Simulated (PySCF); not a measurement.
# AcC at other levels of theory

Starting from one script, swap the method and compare what comes out for AcC.

Computed with PySCF 2.14.0. Level: each script names its method and basis.

5 further runs of the same task are left out: 2 for a known fault of the program, 3 that didn't finish.

### 1 The starting structure

AcC: 2 atoms, charge 0, spin multiplicity 2.

Bond lengths: Ac1–C2 2.285 Å.

### 2 Base script

Contents of input.py:

```python
from pyscf import gto, dft

mol = gto.M(
    atom='Ac 0 0 0; C 0 0 2.285',
    basis='jorge-dzp',
    charge=0,
    spin=1,
    verbose=4,
)
mf = dft.UKS(mol, xc='pw6b95')
mf.kernel()
mf.dip_moment()
print('orbital energies (hartree):', [e[max(0, n-3):n+3].round(4) for e, n in zip(mf.mo_energy, mol.nelec)])
```

Started as:

```console
$ OMP_NUM_THREADS=1 python input.py
```

The program printed:

```text
PySCF version 2.14.0

[INPUT] verbose = 4
[INPUT] num. atoms = 2
[INPUT] num. electrons = 95
[INPUT] charge = 0
[INPUT] spin (= nelec alpha-beta = 2S) = 1
[INPUT] symmetry False subgroup None
[INPUT] Mole.unit = angstrom
[INPUT] Symbol           X                Y                Z      unit          X                Y                Z       unit  Magmom
[INPUT]  1 Ac     0.000000000000   0.000000000000   0.000000000000 AA    0.000000000000   0.000000000000   0.000000000000 Bohr   0.0
[INPUT]  2 C      0.000000000000   0.000000000000   2.285000000000 AA    0.000000000000   0.000000000000   4.318024194631 Bohr   0.0

nuclear repulsion = 123.6676720487
number of shells = 29
number of NR pGTOs = 185
number of NR cGTOs = 81
basis = jorge-dzp
ecp = {}

******** <class 'pyscf.dft.uks.UKS'> ********
method = UKS
initial guess = minao
damping factor = 0
level_shift factor = 0
DIIS = <class 'pyscf.scf.diis.CDIIS'>
diis_start_cycle = 1
diis_space = 8
diis_damp = 0
SCF conv_tol = 1e-09
SCF conv_tol_grad = None
SCF max_cycles = 50
direct_scf = True
direct_scf_tol = 1e-13
number electrons alpha = 48  beta = 47
XC library pyscf.dft.libxc version 7.0.0
    S. Lehtola, C. Steigemann, M. J.T. Oliveira, and M. A.L. Marques.,  SoftwareX 7, 1–5 (2018)
XC functionals = pw6b95
    Y. Zhao and D. G. Truhlar.,  J. Phys. Chem. A 109, 5656 (2005)
radial grids:
    Treutler-Ahlrichs [JCP 102, 346 (1995); DOI:10.1063/1.469408] (M4) radial grids

becke partition: Becke, JCP 88, 2547 (1988); DOI:10.1063/1.454033
pruning grids: <function nwchem_prune>
grids dens level: 3
symmetrized grids: False
atomic radii adjust function: <function treutler_atomic_radii_adjust>
small_rho_cutoff = 0
Set gradient conv threshold to 3.16228e-05
tot grids = 41440
init E= -22178.0026666212
[... the frontier-level lines of each cycle are left out ...]

cycle= 1 E= -23754.5865617078  delta_E= -1.58e+03  |g|= 11.4  |ddm|= 8.82

cycle= 2 E= -23753.6117726192  delta_E= 0.975  |g|= 1.13  |ddm|= 3.73
cycle= 3 E= -23749.6736115512  delta_E= 3.94  |g|= 2.54  |ddm|= 4.42
cycle= 4 E= -23754.1426476575  delta_E= -4.47  |g|= 0.948  |ddm|=  2.5
cycle= 5 E= -23754.6796738662  delta_E= -0.537  |g|= 0.451  |ddm|= 0.751
cycle= 6 E= -23754.7600162595  delta_E= -0.0803  |g|= 0.259  |ddm|= 0.272
cycle= 7 E= -23754.8019568239  delta_E= -0.0419  |g|= 0.0953  |ddm|= 0.378
cycle= 8 E= -23754.8066563293  delta_E= -0.0047  |g|= 0.0323  |ddm|= 0.17
cycle= 9 E= -23754.8073900572  delta_E= -0.000734  |g|= 0.0095  |ddm|= 0.0584
cycle= 10 E= -23754.8075152522  delta_E= -0.000125  |g|= 0.00486  |ddm|= 0.0218
cycle= 11 E= -23754.8076178125  delta_E= -0.000103  |g|= 0.002  |ddm|= 0.0322
cycle= 12 E= -23754.8076683889  delta_E= -5.06e-05  |g|= 0.000882  |ddm|= 0.0336
cycle= 13 E= -23754.8076773171  delta_E= -8.93e-06  |g|= 0.000619  |ddm|= 0.0136
cycle= 14 E= -23754.8076800796  delta_E= -2.76e-06  |g|= 0.000198  |ddm|= 0.00944
cycle= 15 E= -23754.8076803209  delta_E= -2.41e-07  |g|= 0.000101  |ddm|= 0.00265
cycle= 16 E= -23754.8076803515  delta_E= -3.07e-08  |g|= 3.38e-05  |ddm|= 0.000632
cycle= 17 E= -23754.8076803571  delta_E= -5.55e-09  |g|= 2.06e-05  |ddm|= 0.00028
cycle= 18 E= -23754.807680358  delta_E= -9.53e-10  |g|= 9.7e-06  |ddm|= 0.000122
Extra cycle  E= -23754.8076803572  delta_E= 7.97e-10  |g|= 3.7e-05  |ddm|= 5.53e-05
converged SCF energy = -23754.8076803572  <S^2> = 0.78443127  2S+1 = 2.0341399
Dipole moment(X, Y, Z, Debye): -0.00000, -0.00000, -8.94854
orbital energies (hartree): [array([-0.1262, -0.1144, -0.1144, -0.0406,  0.011 ,  0.011 ]), array([-0.3505, -0.0985, -0.0985, -0.037 ,  0.0107,  0.0126])]
```

It took 32 s on 1 thread of Arm Neoverse N1, shared host.

In short: E(SCF) = -23754.807680 Eh, ⟨S²⟩ = 0.784, μ = 8.95 D.

No relativity is included for the heavy element. The bond length is a typed value, not an optimised one. No search for the lowest state was made; open d or f shells can end in a higher solution.

### 3 M062x

Variant 1 changes functional: pw6b95 → m062x.

input.py, as its differences from that of step 2:

```diff
@@ -9,3 +9,3 @@
 )
-mf = dft.UKS(mol, xc='pw6b95')
+mf = dft.UKS(mol, xc='m062x')
 mf.kernel()
```

Started as:

```console
$ OMP_NUM_THREADS=1 python input.py
```

The program printed:

```text
[... 37 set-up lines left out, the same as in an earlier log ...]
XC functionals = m062x
    Y. Zhao and D. G. Truhlar.,  Theor. Chem. Acc. 120, 215 (2008)
    Y. Zhao and D. G. Truhlar.,  Theor. Chem. Acc. 120, 215 (2008)
[... 11 set-up lines left out, the same as in an earlier log ...]
init E= -22173.1571866195
[... the frontier-level lines of each cycle are left out ...]

cycle= 1 E= -23751.5007807262  delta_E= -1.58e+03  |g|= 8.38  |ddm|=  8.6

cycle= 2 E= -23750.7110839383  delta_E= 0.79  |g|= 1.09  |ddm|= 3.69
cycle= 3 E= -23747.792572446  delta_E= 2.92  |g|= 2.37  |ddm|= 4.09
cycle= 4 E= -23751.2460535741  delta_E= -3.45  |g|= 0.842  |ddm|=  2.1
cycle= 5 E= -23751.6609230325  delta_E= -0.415  |g|= 0.349  |ddm|= 0.642
cycle= 6 E= -23751.7388533742  delta_E= -0.0779  |g|= 0.0663  |ddm|= 0.36
cycle= 7 E= -23751.7412326942  delta_E= -0.00238  |g|= 0.0455  |ddm|= 0.149
cycle= 8 E= -23751.7429540567  delta_E= -0.00172  |g|= 0.011  |ddm|= 0.0639
cycle= 9 E= -23751.7433698915  delta_E= -0.000416  |g|= 0.0116  |ddm|= 0.0437
cycle= 10 E= -23751.7439679248  delta_E= -0.000598  |g|= 0.00646  |ddm|= 0.0605
cycle= 11 E= -23751.7448179808  delta_E= -0.00085  |g|= 0.00314  |ddm|= 0.145
cycle= 12 E= -23751.7449564254  delta_E= -0.000138  |g|= 0.00169  |ddm|= 0.0496
cycle= 13 E= -23751.7449934694  delta_E= -3.7e-05  |g|= 0.000866  |ddm|= 0.0258
cycle= 14 E= -23751.7450017535  delta_E= -8.28e-06  |g|= 0.000401  |ddm|= 0.0132
cycle= 15 E= -23751.7450029851  delta_E= -1.23e-06  |g|= 0.000193  |ddm|= 0.00404
cycle= 16 E= -23751.7450032974  delta_E= -3.12e-07  |g|= 9.1e-05  |ddm|= 0.00258
cycle= 17 E= -23751.7450033546  delta_E= -5.72e-08  |g|= 5.16e-05  |ddm|= 0.00121
cycle= 18 E= -23751.7450033603  delta_E= -5.65e-09  |g|= 1.48e-05  |ddm|= 0.000218
cycle= 19 E= -23751.7450033619  delta_E= -1.64e-09  |g|= 7.37e-06  |ddm|= 0.000159
cycle= 20 E= -23751.7450033622  delta_E= -2.91e-10  |g|= 3.76e-06  |ddm|= 8.19e-05
Extra cycle  E= -23751.7450033621  delta_E= 2.91e-11  |g|= 6.08e-06  |ddm|= 2.28e-05
converged SCF energy = -23751.7450033621  <S^2> = 0.88618488  2S+1 = 2.1318395
Dipole moment(X, Y, Z, Debye): -0.00000, -0.00000, -9.10784
orbital energies (hartree): [array([-0.1576, -0.1518, -0.1518, -0.0267,  0.0451,  0.0451]), array([-0.3905, -0.1242, -0.1242, -0.0314,  0.0401,  0.0401])]
```

Run time: 35 s. Hardware: 1 thread of Arm Neoverse N1, shared host.

This run: E(SCF) = -23751.745003 Eh, ⟨S²⟩ = 0.886, μ = 9.11 D.

### 4 R2scan

Variant 2 changes functional: pw6b95 → r2scan.

input.py, as its differences from that of step 2:

```diff
@@ -9,3 +9,3 @@
 )
-mf = dft.UKS(mol, xc='pw6b95')
+mf = dft.UKS(mol, xc='r2scan')
 mf.kernel()
```

Started as:

```console
$ OMP_NUM_THREADS=1 python input.py
```

The program printed:

```text
[... 37 set-up lines left out, the same as in an earlier log ...]
XC functionals = r2scan
    J. W. Furness, A. D. Kaplan, J. Ning, J. P. Perdew, and J. Sun.,  J. Phys. Chem. Lett. 11, 8208-8215 (2020)
    J. W. Furness, A. D. Kaplan, J. Ning, J. P. Perdew, and J. Sun.,  J. Phys. Chem. Lett. 11, 9248-9248 (2020)
    J. W. Furness, A. D. Kaplan, J. Ning, J. P. Perdew, and J. Sun.,  J. Phys. Chem. Lett. 11, 8208-8215 (2020)
    J. W. Furness, A. D. Kaplan, J. Ning, J. P. Perdew, and J. Sun.,  J. Phys. Chem. Lett. 11, 9248-9248 (2020)
[... 11 set-up lines left out, the same as in an earlier log ...]
init E= -22173.2635464101
[... the frontier-level lines of each cycle are left out ...]

cycle= 1 E= -23749.7349934486  delta_E= -1.58e+03  |g|= 12.2  |ddm|= 9.18

cycle= 2 E= -23747.750897543  delta_E= 1.98  |g|= 1.16  |ddm|= 4.13
cycle= 3 E= -23742.9408496397  delta_E= 4.81  |g|= 2.91  |ddm|= 5.06
cycle= 4 E= -23748.2170363096  delta_E= -5.28  |g|= 1.48  |ddm|=  2.8
cycle= 5 E= -23749.034740576  delta_E= -0.818  |g|=  1.1  |ddm|= 0.694
cycle= 6 E= -23749.3616985322  delta_E= -0.327  |g|= 0.881  |ddm|= 0.392
cycle= 7 E= -23749.8422470418  delta_E= -0.481  |g|= 0.417  |ddm|= 0.632
cycle= 8 E= -23749.8248719271  delta_E= 0.0174  |g|= 0.415  |ddm|= 0.486
cycle= 9 E= -23749.9464214414  delta_E= -0.122  |g|= 0.023  |ddm|= 0.503
cycle= 10 E= -23749.9465339339  delta_E= -0.000112  |g|= 0.0223  |ddm|= 0.0747
cycle= 11 E= -23749.9469726188  delta_E= -0.000439  |g|= 0.00335  |ddm|= 0.0336
cycle= 12 E= -23749.9470686423  delta_E= -9.6e-05  |g|= 0.00256  |ddm|= 0.0279
cycle= 13 E= -23749.9471851255  delta_E= -0.000116  |g|= 0.00108  |ddm|= 0.0557
cycle= 14 E= -23749.9472040968  delta_E= -1.9e-05  |g|= 0.000505  |ddm|= 0.0278
cycle= 15 E= -23749.9472047575  delta_E= -6.61e-07  |g|= 0.000222  |ddm|= 0.00398
cycle= 16 E= -23749.9472048196  delta_E= -6.21e-08  |g|= 6.9e-05  |ddm|= 0.00118
cycle= 17 E= -23749.9472048237  delta_E= -4.12e-09  |g|= 9.92e-06  |ddm|= 0.000137
cycle= 18 E= -23749.9472048238  delta_E= -8.73e-11  |g|= 1.86e-06  |ddm|= 8.51e-05
Extra cycle  E= -23749.9472048238  delta_E=    0  |g|= 7.76e-06  |ddm|= 9.92e-06
converged SCF energy = -23749.9472048238  <S^2> = 0.81764988  2S+1 = 2.0665429
Dipole moment(X, Y, Z, Debye): -0.00000,  0.00000, -8.73969
orbital energies (hartree): [array([-0.1024, -0.0865, -0.0865, -0.0312, -0.0186, -0.0186]), array([-0.2994, -0.0749, -0.0749, -0.0326, -0.0149, -0.0149])]
```

Run time: 31 s. Hardware: 1 thread of Arm Neoverse N1, shared host.

This run: E(SCF) = -23749.947205 Eh, ⟨S²⟩ = 0.818, μ = 8.74 D.

### 5 All runs together

```csv
run,E(SCF) (hartree),from base (eV),cycles,"gap, α spin (eV)",SCF dipole (D)
base,-23754.807680,0,18,2.01,8.95
m062x,-23751.745003,not comparable,20,3.40,9.11
r2scan,-23749.947205,not comparable,18,1.50,8.74
```

Wall time on 1 thread of Arm Neoverse N1, shared host, start-up included: base 32 s; m062x 35 s; r2scan 31 s.

**Reading.** The α-spin gap between the frontier levels is 1.5 eV with r2scan (0 % exact exchange) and 3.4 eV with m062x (54 %): exact exchange opens it. Total energies of different functionals can't be compared with each other; differences within one functional can.
